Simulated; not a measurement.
# H₂ on a Ti(100) slab cut from the P6_3/mmc phase: a line through a two-coordinate scan

How does the energy of H₂ on a Ti(100) slab cut from the P6_3/mmc phase (12 atoms of substrate and one adsorbate in a 2 × 1 cell) vary with distance H13-H14, at height of the H2 axis above the plane of Ti11 = 1.41 Å?

Program: an electronic-structure code. Level of theory: DFT PBE, scalar-relativistic, plane waves, PAW. These are calculated values, not measurements.

8 further runs of the same task are left out: 8 set aside as unsound or not needed.

### 1 The structure to begin with

Symmetry: Pmm2, No. 25, orthorhombic system. The conventional cell has a = 4.650 Å, b = 5.876 Å, c = 23.784 Å, α = 90.00°, β = 90.00°, γ = 90.00°. Around Ti (site symmetry m) lie 8 Ti at 2.88 to 2.94 Å. Ti (site symmetry mm2) is surrounded by 10 Ti at 2.88 to 2.94 Å. Ti (site symmetry mm2) is surrounded by 12 Ti at 2.85 to 2.94 Å. Ti (site symmetry m) is surrounded by 12 Ti at 2.83 to 2.94 Å. Around Ti (site symmetry m) lie 10 Ti at 2.83 to 2.94 Å. Ti (site symmetry mm2) is surrounded by 2 H at 1.45 Å. Only part of the 10 independent sites is listed.

As a file:

```
Ti H
1.0
     5.87633    0.00000    0.00000
     0.00000    4.65047    0.00000
     0.00000    0.00000   23.78422
Ti H
12 2
Direct
  0.00000 0.75000 0.16818
  0.50000 0.75000 0.16818
  0.25000 0.25000 0.20384
  0.75000 0.25000 0.20384
  0.25000 0.75000 0.27516
  0.75000 0.75000 0.27516
  0.00000 0.25000 0.30975
  0.50000 0.25000 0.30975
  0.00000 0.75000 0.37770
  0.50000 0.75000 0.37770
  0.25000 0.25000 0.41137
  0.75000 0.25000 0.41137
  0.19469 0.25000 0.47066
  0.30531 0.25000 0.47066
```

This is the geometry of the first run shown, built on a cell relaxed beforehand with the same method.

### 2 The scan

Atoms count from 1 in the order of the input.

H2 lies flat over one site of a rigid substrate while its bond length and height are varied.

- distance H13-H14: 8 values from 0.650 to 2.650 Å
- height of the H2 axis above the plane of Ti11: 9 values from 0.45 to 3.60 Å

Nothing else is relaxed. Points are written as (first, second).

### 3 Point (0.650 Å, 1.41 Å)

The cell repeats along c, and a dipole correction in the vacuum removes the field between the copies.

Contents of input.yaml:

```yaml
crystal:
  lattice:
    - [5.8763264169, 0.0, 0.0]
    - [0.0, 4.650465418, 0.0]
    - [0.0, 0.0, 23.7842241737]
  atoms:
    - { symbol: Ti, position: [0.0, 0.75, 0.1681787041] }
    - { symbol: Ti, position: [0.5, 0.75, 0.1681787041] }
    - { symbol: Ti, position: [0.25, 0.25, 0.2038399329] }
    - { symbol: Ti, position: [0.75, 0.25, 0.2038399329] }
    - { symbol: Ti, position: [0.25, 0.75, 0.2751623905] }
    - { symbol: Ti, position: [0.75, 0.75, 0.2751623905] }
    - { symbol: Ti, position: [0.0, 0.25, 0.3097469736] }
    - { symbol: Ti, position: [0.5, 0.25, 0.3097469736] }
    - { symbol: Ti, position: [0.0, 0.75, 0.3777037247] }
    - { symbol: Ti, position: [0.5, 0.75, 0.3777037247] }
    - { symbol: Ti, position: [0.25, 0.25, 0.4113745356] }
    - { symbol: Ti, position: [0.75, 0.25, 0.4113745356] }
    - { symbol: H, position: [0.1946933378, 0.25, 0.4706575288] }
    - { symbol: H, position: [0.3053066622, 0.25, 0.4706575288] }
basis:
  ecutwfc: 420
kpoints:
  mp_grid: { grid: [5, 6, 1] }
hamiltonian:
  xc: pbe
  pseudopotentials: { kind: paw, paw: { folder: soft_1 } }
scf:
  occupations: { method: gaussian, width: 0.1 }
output:
  forces: true
  eigenvalues: true
efield:
  axis: 3
  dipole_correction: true
  ramp_width: 0.04
```

Run with:

```
$ dft run input.yaml --threads 4 --pin off --max-ram 12288MiB --backend cpu --events-out ev --progress --plain --runs-dir out
```

The log of the run, shortened:

```text
Warning: RAYON_NUM_THREADS=4 ignored (pool sized by the plan → 4); use --threads N
[...]
Pseudopotentials: kind: paw
Pseudopotential: Ti, paw, valence charge 12, recommended cutoff 420 eV (normal), <dir>
Pseudopotential: H, paw, valence charge 1, recommended cutoff 420 eV (normal), <dir>
Functional definition: PBE
[...]
Crystal: 14 atoms, lattice volume = 649.967 Å³
Basis set: ecut = 420 eV, 12723 PW (Γ), exchange–correlation on 80×64×320 points (8 copies of the dense FFT grid, shifted against one another)
Bands: 88, of which v1, the nominal top of the filled ones, is band 73 counted from 1 (72 counted from 0)
Symmetry: 4 space group operations
Space group: Pmm2 (ITA 25), of the structure as read, at distance tolerance 8.7e-5 Å
k-points: 12 of 30
[...]
SCF iter   1: F=—  HF=-30029.633800 eV  |F-HF|=—  |Δ(HF+E_count)|=         —  Δρ=5.46e-2  dr2=1.40e2  ethr=3.10e-3  p=-0.000 e·Å  D=-3.39e-7 V/Å  ΔV_dip=0.00 eV  dr2_dipole=1.28e1  V_vac-E_F(+/−)=8.06/8.06 eV  ⟨swp⟩=9.0  Hψ=5262  notcnv=0
[...]
SCF iter  13: F=-30018.863406 eV  HF=-30018.863406 eV  |F-HF|=7.67e-8  |Δ(HF+E_count)|=   2.71e-7  Δρ=2.43e-6  dr2=4.10e-8  ethr=6.85e-11  p=-0.040 e·Å  D=-1.12e-2 V/Å  ΔV_dip=0.27 eV  dr2_dipole=9.24e-10  V_vac-E_F(+/−)=4.02/3.75 eV  ⟨swp⟩=22.8  Hψ=5841  notcnv=0
[...]
SCF converged after 13 iterations
Free energy (F): -30018.863406 eV
[...]
E sigma→0 (E₀):  -30018.815430 eV
Entropy (-TS):   -0.095953 eV (-6.854 meV/atom)
Fermi energy:    1.760424 eV
Dipole field:    D = -0.011199 V/Å  (p = -0.040226 e·Å, saw-weighted, corrected)
Work function:   Φ+ = 4.0152 eV   Φ− = 3.7489 eV
Levels:          The Fermi level and band energies are counted from a zero that moves with the ramp; work functions are not
[...]
--- Forces (eV/Å), atoms counted from 1 ---
  atom   1  Ti    -0.01064562     0.00000000     0.29680598
  atom   2  Ti     0.01064562     0.00000000     0.29680598
  atom   3  Ti     0.00000000     0.00000000     0.13199790
  atom   4  Ti     0.00000000     0.00000000     0.14654274
  atom   5  Ti     0.00000000     0.00000000    -0.34025025
  atom   6  Ti     0.00000000     0.00000000    -0.41933598
  atom   7  Ti    -0.12743292     0.00000000    -0.27987743
  atom   8  Ti     0.12743292     0.00000000    -0.27987743
[...]
--- Band table (eV; the first three rows and the last of 12) ---
[...]
```

Run time: 51 s. Hardware: 4 threads of Arm Neoverse N1, shared host; peak memory 1.5 GiB.

Read from this run: work function 4.02 eV (top face), 3.75 eV (bottom face); dipole along +c -0.040 e·Å per cell.

### 4 Point (0.750 Å, 1.41 Å)

input.yaml, as its differences from that of step 3:

```diff
@@ -18,4 +18,4 @@
     - { symbol: Ti, position: [0.75, 0.25, 0.4113745356] }
-    - { symbol: H, position: [0.1946933378, 0.25, 0.4706575288] }
-    - { symbol: H, position: [0.3053066622, 0.25, 0.4706575288] }
+    - { symbol: H, position: [0.1861846206, 0.25, 0.4706575288] }
+    - { symbol: H, position: [0.3138153794, 0.25, 0.4706575288] }
 basis:
```

Run with:

```
$ dft run input.yaml --threads 4 --pin off --max-ram 12288MiB --backend cpu --events-out ev --progress --plain --runs-dir out
```

The log of the run, shortened:

```text
[...]
SCF converged after 13 iterations
Free energy (F): -30019.447091 eV
[...]
E sigma→0 (E₀):  -30019.398668 eV
Entropy (-TS):   -0.096846 eV (-6.918 meV/atom)
Fermi energy:    1.714349 eV
Dipole field:    D = -0.016592 V/Å  (p = -0.059598 e·Å, saw-weighted, corrected)
Work function:   Φ+ = 4.1429 eV   Φ− = 3.7483 eV
Levels:          The Fermi level and band energies are counted from a zero that moves with the ramp; work functions are not
[...]
--- Forces (eV/Å), atoms counted from 1 ---
  atom   1  Ti    -0.00984600     0.00000000     0.29096915
  atom   2  Ti     0.00984600     0.00000000     0.29096915
  atom   3  Ti     0.00000000     0.00000000     0.13559374
  atom   4  Ti     0.00000000     0.00000000     0.14712821
  atom   5  Ti     0.00000000     0.00000000    -0.33363483
  atom   6  Ti     0.00000000     0.00000000    -0.42572710
  atom   7  Ti    -0.12468656     0.00000000    -0.26011661
  atom   8  Ti     0.12468656     0.00000000    -0.26011661
[...]
--- Band table (eV; the first three rows and the last of 12) ---
[...]
```

It took 50 s on 4 threads of Arm Neoverse N1, shared host; peak memory 1.5 GiB.

From the log: work function 4.14 eV (top face), 3.75 eV (bottom face); dipole along +c -0.060 e·Å per cell.

### 5 Grid point (0.919 Å, 1.41 Å)

input.yaml, as its differences from that of step 4:

```diff
@@ -18,4 +18,4 @@
     - { symbol: Ti, position: [0.75, 0.25, 0.4113745356] }
-    - { symbol: H, position: [0.1861846206, 0.25, 0.4706575288] }
-    - { symbol: H, position: [0.3138153794, 0.25, 0.4706575288] }
+    - { symbol: H, position: [0.1718048884, 0.25, 0.4706575288] }
+    - { symbol: H, position: [0.3281951116, 0.25, 0.4706575288] }
 basis:
```

Run with:

```
$ dft run input.yaml --threads 4 --pin off --max-ram 12288MiB --backend cpu --events-out ev --progress --plain --runs-dir out
```

The log of the run, shortened:

```text
[...]
SCF converged after 13 iterations
Free energy (F): -30019.917261 eV
[...]
E sigma→0 (E₀):  -30019.867974 eV
Entropy (-TS):   -0.098575 eV (-7.041 meV/atom)
Fermi energy:    1.631318 eV
Dipole field:    D = -0.026317 V/Å  (p = -0.094528 e·Å, saw-weighted, corrected)
Work function:   Φ+ = 4.3737 eV   Φ− = 3.7478 eV
Levels:          The Fermi level and band energies are counted from a zero that moves with the ramp; work functions are not
[...]
--- Forces (eV/Å), atoms counted from 1 ---
  atom   1  Ti    -0.00857561     0.00000000     0.28200462
  atom   2  Ti     0.00857561     0.00000000     0.28200462
  atom   3  Ti     0.00000000     0.00000000     0.13891933
  atom   4  Ti     0.00000000     0.00000000     0.14420641
  atom   5  Ti     0.00000000     0.00000000    -0.32471465
  atom   6  Ti     0.00000000     0.00000000    -0.43099150
  atom   7  Ti    -0.12257630     0.00000000    -0.22084513
  atom   8  Ti     0.12257630     0.00000000    -0.22084513
[...]
--- Band table (eV; the first three rows and the last of 12) ---
[...]
```

Wall time 50 s (4 threads of Arm Neoverse N1, shared host); peak memory 1.5 GiB.

This gives work function 4.37 eV (top face), 3.75 eV (bottom face); dipole along +c -0.095 e·Å per cell.

### 6 The run at (1.181 Å, 1.41 Å)

input.yaml, as its differences from that of step 5:

```diff
@@ -18,4 +18,4 @@
     - { symbol: Ti, position: [0.75, 0.25, 0.4113745356] }
-    - { symbol: H, position: [0.1718048884, 0.25, 0.4706575288] }
-    - { symbol: H, position: [0.3281951116, 0.25, 0.4706575288] }
+    - { symbol: H, position: [0.1495120492, 0.25, 0.4706575288] }
+    - { symbol: H, position: [0.3504879508, 0.25, 0.4706575288] }
 basis:
```

Run with:

```
$ dft run input.yaml --threads 4 --pin off --max-ram 12288MiB --backend cpu --events-out ev --progress --plain --runs-dir out
```

The log of the run, shortened:

```text
[...]
SCF converged after 14 iterations
Free energy (F): -30020.339373 eV
[...]
E sigma→0 (E₀):  -30020.290309 eV
Entropy (-TS):   -0.098128 eV (-7.009 meV/atom)
Fermi energy:    1.508255 eV
Dipole field:    D = -0.040840 V/Å  (p = -0.146693 e·Å, saw-weighted, corrected)
Work function:   Φ+ = 4.7179 eV   Φ− = 3.7466 eV
Levels:          The Fermi level and band energies are counted from a zero that moves with the ramp; work functions are not
[...]
--- Forces (eV/Å), atoms counted from 1 ---
  atom   1  Ti    -0.00747005     0.00000000     0.27314306
  atom   2  Ti     0.00747005     0.00000000     0.27314306
  atom   3  Ti     0.00000000     0.00000000     0.13382941
  atom   4  Ti     0.00000000     0.00000000     0.13053886
  atom   5  Ti     0.00000000     0.00000000    -0.31815417
  atom   6  Ti     0.00000000     0.00000000    -0.42745688
  atom   7  Ti    -0.11773813     0.00000000    -0.16204453
  atom   8  Ti     0.11773813     0.00000000    -0.16204453
[...]
--- Band table (eV; the first three rows and the last of 12) ---
[...]
```

Run time: 51 s. Hardware: 4 threads of Arm Neoverse N1, shared host; peak memory 1.5 GiB.

From the log: work function 4.72 eV (top face), 3.75 eV (bottom face); dipole along +c -0.147 e·Å per cell.

### 7 The run at (1.495 Å, 1.41 Å)

input.yaml, as its differences from that of step 6:

```diff
@@ -18,4 +18,4 @@
     - { symbol: Ti, position: [0.75, 0.25, 0.4113745356] }
-    - { symbol: H, position: [0.1495120492, 0.25, 0.4706575288] }
-    - { symbol: H, position: [0.3504879508, 0.25, 0.4706575288] }
+    - { symbol: H, position: [0.122794677, 0.25, 0.4706575288] }
+    - { symbol: H, position: [0.377205323, 0.25, 0.4706575288] }
 basis:
```

Run with:

```
$ dft run input.yaml --threads 4 --pin off --max-ram 12288MiB --backend cpu --events-out ev --progress --plain --runs-dir out
```

The log of the run, shortened:

```text
[...]
SCF converged after 13 iterations
Free energy (F): -30020.823762 eV
[...]
E sigma→0 (E₀):  -30020.776389 eV
Entropy (-TS):   -0.094747 eV (-6.768 meV/atom)
Fermi energy:    1.398812 eV
Dipole field:    D = -0.053775 V/Å  (p = -0.193158 e·Å, saw-weighted, corrected)
Work function:   Φ+ = 5.0261 eV   Φ− = 3.7472 eV
Levels:          The Fermi level and band energies are counted from a zero that moves with the ramp; work functions are not
[...]
--- Forces (eV/Å), atoms counted from 1 ---
  atom   1  Ti    -0.00653066     0.00000000     0.26900856
  atom   2  Ti     0.00653066     0.00000000     0.26900856
  atom   3  Ti     0.00000000     0.00000000     0.11527241
  atom   4  Ti     0.00000000     0.00000000     0.10755455
  atom   5  Ti     0.00000000     0.00000000    -0.32091532
  atom   6  Ti     0.00000000     0.00000000    -0.41929124
  atom   7  Ti    -0.10672742     0.00000000    -0.11071807
  atom   8  Ti     0.10672742     0.00000000    -0.11071807
[...]
--- Band table (eV; the first three rows and the last of 12) ---
[...]
```

Run time: 51 s. Hardware: 4 threads of Arm Neoverse N1, shared host; peak memory 1.5 GiB.

From the log: work function 5.03 eV (top face), 3.75 eV (bottom face); dipole along +c -0.193 e·Å per cell.

### 8 The run at (1.849 Å, 1.41 Å)

input.yaml, as its differences from that of step 7:

```diff
@@ -18,4 +18,4 @@
     - { symbol: Ti, position: [0.75, 0.25, 0.4113745356] }
-    - { symbol: H, position: [0.122794677, 0.25, 0.4706575288] }
-    - { symbol: H, position: [0.377205323, 0.25, 0.4706575288] }
+    - { symbol: H, position: [0.0926738179, 0.25, 0.4706575288] }
+    - { symbol: H, position: [0.4073261821, 0.25, 0.4706575288] }
 basis:
```

Run with:

```
$ dft run input.yaml --threads 4 --pin off --max-ram 12288MiB --backend cpu --events-out ev --progress --plain --runs-dir out
```

The log of the run, shortened:

```text
[...]
SCF converged after 14 iterations
Free energy (F): -30021.343650 eV
[...]
E sigma→0 (E₀):  -30021.297734 eV
Entropy (-TS):   -0.091832 eV (-6.559 meV/atom)
Fermi energy:    1.328581 eV
Dipole field:    D = -0.062195 V/Å  (p = -0.223401 e·Å, saw-weighted, corrected)
Work function:   Φ+ = 5.2263 eV   Φ− = 3.7471 eV
Levels:          The Fermi level and band energies are counted from a zero that moves with the ramp; work functions are not
[...]
--- Forces (eV/Å), atoms counted from 1 ---
  atom   1  Ti    -0.00474897     0.00000000     0.26697758
  atom   2  Ti     0.00474897     0.00000000     0.26697758
  atom   3  Ti     0.00000000     0.00000000     0.09080456
  atom   4  Ti     0.00000000     0.00000000     0.08162944
  atom   5  Ti     0.00000000     0.00000000    -0.33629067
  atom   6  Ti     0.00000000     0.00000000    -0.41224759
  atom   7  Ti    -0.08776946     0.00000000    -0.07509864
  atom   8  Ti     0.08776946     0.00000000    -0.07509864
[...]
--- Band table (eV; the first three rows and the last of 12) ---
[...]
```

Wall time 52 s (4 threads of Arm Neoverse N1, shared host); peak memory 1.5 GiB.

This gives work function 5.23 eV (top face), 3.75 eV (bottom face); dipole along +c -0.223 e·Å per cell.

### 9 The run at (2.235 Å, 1.41 Å)

input.yaml, as its differences from that of step 8:

```diff
@@ -18,4 +18,4 @@
     - { symbol: Ti, position: [0.75, 0.25, 0.4113745356] }
-    - { symbol: H, position: [0.0926738179, 0.25, 0.4706575288] }
-    - { symbol: H, position: [0.4073261821, 0.25, 0.4706575288] }
+    - { symbol: H, position: [0.0598301693, 0.25, 0.4706575288] }
+    - { symbol: H, position: [0.4401698307, 0.25, 0.4706575288] }
 basis:
```

Run with:

```
$ dft run input.yaml --threads 4 --pin off --max-ram 12288MiB --backend cpu --events-out ev --progress --plain --runs-dir out
```

The log of the run, shortened:

```text
Warning: RAYON_NUM_THREADS=4 ignored (pool sized by the plan → 4); use --threads N
[...]
[... 4 set-up lines as earlier in the session ...]
[...]
Crystal: 14 atoms, lattice volume = 649.967 Å³
Basis set: ecut = 420 eV, 12723 PW (Γ), exchange–correlation on 80×64×320 points (8 copies of the dense FFT grid, shifted against one another)
Bands: 88, of which v1, the nominal top of the filled ones, is band 73 counted from 1 (72 counted from 0)
[... 2 set-up lines as earlier in the session ...]
k-points: 12 of 30
[...]
SCF converged after 14 iterations
Free energy (F): -30021.791540 eV
[...]
E sigma→0 (E₀):  -30021.746396 eV
Entropy (-TS):   -0.090287 eV (-6.449 meV/atom)
Fermi energy:    1.294796 eV
Dipole field:    D = -0.066243 V/Å  (p = -0.237941 e·Å, saw-weighted, corrected)
Work function:   Φ+ = 5.3233 eV   Φ− = 3.7478 eV
Levels:          The Fermi level and band energies are counted from a zero that moves with the ramp; work functions are not
[...]
--- Forces (eV/Å), atoms counted from 1 ---
  atom   1  Ti    -0.00259501     0.00000000     0.26539120
  atom   2  Ti     0.00259501     0.00000000     0.26539120
  atom   3  Ti     0.00000000     0.00000000     0.06745923
  atom   4  Ti     0.00000000     0.00000000     0.05923103
  atom   5  Ti     0.00000000     0.00000000    -0.35865379
  atom   6  Ti     0.00000000     0.00000000    -0.40634252
  atom   7  Ti    -0.06056442     0.00000000    -0.05796015
  atom   8  Ti     0.06056442     0.00000000    -0.05796015
[...]
--- Band table (eV; the first three rows and the last of 12) ---
[...]
```

Wall time 51 s (4 threads of Arm Neoverse N1, shared host); peak memory 1.5 GiB.

From the log: work function 5.32 eV (top face), 3.75 eV (bottom face); dipole along +c -0.238 e·Å per cell.

### 10 Point (2.650 Å, 1.41 Å)

input.yaml, as its differences from that of step 9:

```diff
@@ -18,4 +18,4 @@
     - { symbol: Ti, position: [0.75, 0.25, 0.4113745356] }
-    - { symbol: H, position: [0.0598301693, 0.25, 0.4706575288] }
-    - { symbol: H, position: [0.4401698307, 0.25, 0.4706575288] }
+    - { symbol: H, position: [0.0245189927, 0.25, 0.4706575288] }
+    - { symbol: H, position: [0.4754810073, 0.25, 0.4706575288] }
 basis:
```

Run with:

```
$ dft run input.yaml --threads 4 --pin off --max-ram 12288MiB --backend cpu --events-out ev --progress --plain --runs-dir out
```

The log of the run, shortened:

```text
Warning: RAYON_NUM_THREADS=4 ignored (pool sized by the plan → 4); use --threads N
[...]
[... 4 set-up lines as earlier in the session ...]
[...]
Crystal: 14 atoms, lattice volume = 649.967 Å³
Basis set: ecut = 420 eV, 12723 PW (Γ), exchange–correlation on 80×64×320 points (8 copies of the dense FFT grid, shifted against one another)
Bands: 88, of which v1, the nominal top of the filled ones, is band 73 counted from 1 (72 counted from 0)
[... 2 set-up lines as earlier in the session ...]
k-points: 12 of 30
[...]
SCF converged after 14 iterations
Free energy (F): -30022.073075 eV
[...]
E sigma→0 (E₀):  -30022.028236 eV
Entropy (-TS):   -0.089678 eV (-6.406 meV/atom)
Fermi energy:    1.282836 eV
Dipole field:    D = -0.067668 V/Å  (p = -0.243058 e·Å, saw-weighted, corrected)
Work function:   Φ+ = 5.3579 eV   Φ− = 3.7486 eV
Levels:          The Fermi level and band energies are counted from a zero that moves with the ramp; work functions are not
[...]
--- Forces (eV/Å), atoms counted from 1 ---
  atom   1  Ti    -0.00088049     0.00000000     0.26432777
  atom   2  Ti     0.00088049     0.00000000     0.26432777
  atom   3  Ti     0.00000000     0.00000000     0.05080815
  atom   4  Ti     0.00000000     0.00000000     0.04669435
  atom   5  Ti     0.00000000     0.00000000    -0.37996903
  atom   6  Ti     0.00000000     0.00000000    -0.39882953
  atom   7  Ti    -0.02583854     0.00000000    -0.05402384
  atom   8  Ti     0.02583854     0.00000000    -0.05402384
[...]
--- Band table (eV; the first three rows and the last of 12) ---
[...]
```

Wall time 55 s (4 threads of Arm Neoverse N1, shared host); peak memory 1.5 GiB.

This gives work function 5.36 eV (top face), 3.75 eV (bottom face); dipole along +c -0.243 e·Å per cell.

### 11 What came out

| distance H13-H14 (Å) | step | energy (eV) | slope (eV per Å) |
| --- | --- | --- | --- |
| 0.650 | 3 | 3.21 | −8.0 |
| 0.750 | 4 | 2.63 | −4.2 |
| 0.919 | 5 | 2.16 | −1.9 |
| 1.181 | 6 | 1.73 | −1.5 |
| 1.495 | 7 | 1.25 | −1.5 |
| 1.849 | 8 | 0.73 | −1.4 |
| 2.235 | 9 | 0.28 | −0.9 |
| 2.650 | 10 | 0.00 | −0.4 |

Energies count from the lowest point of the line. Slopes come from the forces (and the stress, where the cell changes), not from differences of energies.

**Reading.** The energy is lowest at the end of the line, 2.650 Å, so the minimum along this coordinate may lie outside the range. The highest point computed, at 0.650 Å, lies 3.21 eV above the lowest. This is one cut through a surface in two coordinates; the map's lowest point lies off it. The runs have no spin polarisation; an open-shell atom or a torn bond's fragment regains its moment more than about 2.3 Å from its partners, so points where that holds lie too high, by up to some tenths of an eV; an intact closed-shell molecule is not affected.
